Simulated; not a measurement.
# In in [Kr] 4d10 5s2 5p1: an all-electron calculation

Wanted: eigenvalues, radial structure and energy terms of neutral indium.

Method: scalar-relativistic Kohn-Sham, PW91, spin-polarised, spherical densities, point nucleus; open shells are filled with parallel spins first. Code: a radial shooting solver on a logarithmic mesh, Libxc functionals.

## Step 1: What is computed

- element: indium (Z = 49)
- charge: 0
- electrons: 49
- configuration: [Kr] 4d10 5s2 5p1

The outer shells:

In
```
[Kr] core
4d [↑↓][↑↓][↑↓][↑↓][↑↓]
5s [↑↓]
5p [↑ ][  ][  ]
```

## Step 2: The run

The run's settings:

```text
Z 49
configuration [Kr] 4d10 5s2 5p1 6s0 4f0
relativity scalar-relativistic
functional pw91,pw91
spin polarised
nucleus point
c 137.035999084
```

**Question.** What will this run give?

The runs gave:

```
                        quantity                   value
                    total energy     -5882.52366 hartree
exchange-correlation share of it                  2.73 %
                            −T/E                  1.0423
          highest occupied level        5p up, -2.823 eV
    most extended occupied level  5p up, <r> = 3.69 bohr
 radius at density 0.001 e/bohr³               4.62 bohr
    maxima of the radial density                       4
         ionisation energy, NIST         5.786 (exp.) eV
```

The radial density shows 4 maxima for 5 occupied principal shells; where shells overlap, one shows as a shoulder or not at all. Relativity lifts −T/E to 1.042. The top level binds by 2.823 eV, 49 % of the NIST ionisation energy of 5.786 eV; the potential of a semilocal functional falls off too fast, so its top eigenvalue is too shallow. Open shells are spherical and high-spin; term and fine-structure splittings are not resolved. Spin-orbit splitting is averaged out at the scalar-relativistic level.

**Sources of the measured values.**

NIST reports: ionisation energy of In 5.78636 eV.

Timing: the run behind this took 0.23 s on one thread (processor not recorded).
